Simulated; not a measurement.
# NbPd4: relaxation of cell and atoms with PBEsol

NbPd4:

```xyz
5
Lattice="1.4176 0.8185 11.4953 -1.4176 0.8185 11.4953 0.0000 -1.6369 11.4953" Properties=species:S:1:pos:R:3 pbc="T T T"
Pd    0.0000    0.0000   20.7129
Pd    0.0000    0.0000    6.8943
Pd    0.0000    0.0000   27.5915
Pd    0.0000    0.0000   13.7729
Nb    0.0000    0.0000    0.0000
```

The cell comes from a database or a generator and needn't be the stable form of this composition.

```yaml
Program: an electronic-structure code
Task: relaxation of cell and atoms
Functional: PBEsol
Potentials_or_basis: built-in PAW
Cutoff: "420 eV (not typed: the program's choice for these potentials)"
k_mesh: 11 × 11 × 11
Occupations: fermi-dirac, width 0.05 eV
Spin: no spin polarisation
Target_pressure: 30 GPa
Target_pressure_GPa: 30
```

The relaxed volume is 13.46 Å³/atom. The relaxed cell is a = 11.025 Å, b = 11.025 Å, c = 11.025 Å, α = 13.90°, β = 13.90°, γ = 13.90° and the space group after relaxing (to 0.05 Å) is R-3m (No. 166). The energy change on relaxing (the enthalpy is what falls) is +103.9 meV/atom and the ionic steps are 8. The pressure after relaxing is 30.0 GPa. The band gap on the k mesh is none (metal or under the smearing width).

The path:
```tsv
step	energy change (eV)	largest force (eV/Å)	volume (Å³)
1	0.0000	0.0869	80.02
2	0.2688	0.4515	68.92
3	0.6323	0.0259	66.72
4	0.5096	0.0102	67.34
5	0.5158	0.0021	67.31
6	0.5213	0.0021	67.31
7	0.5197	0.0006	67.32
8	0.5197	0.0006	67.32
```

Final structure:
```
Pd Nb
1.0
     1.33420    0.77030   10.91717
    -1.33420    0.77030   10.91717
     0.00000   -1.54061   10.91717
Pd Nb
4 1
Direct
  0.59974 0.59974 0.59974
  0.19978 0.19978 0.19978
  0.80022 0.80022 0.80022
  0.40026 0.40026 0.40026
  0.00000 0.00000 0.00000
```

Levels at points of the mesh, in eV from the Fermi level:
| k point | band 39 | band 40 | band 41 | band 42 | band 43 | band 44 | band 45 | band 46 | band 47 | band 48 |
| --- | --- | --- | --- | --- | --- | --- | --- | --- | --- | --- |
| (0.00, 0.00, 0.00) | -1.92 | -1.92 | -1.25 | -1.25 | -0.33 | -0.32 | -0.32 | -0.26 | 0.62 | 0.62 |

Run time: 2.1 min on 2 threads of AMD EPYC 7R43 64-Core Processor (Zen 3), with other jobs on the host, peak memory 0.71 GiB.

Caveat: the volume moved by over 15 %; the plane-wave basis is chosen anew once the cell has moved, so the energies of steps on either side of that aren't comparable; the PAW data sets come from PBE, with cores solved anew for the run's functional, which leaves a small shift of forces and pressure.
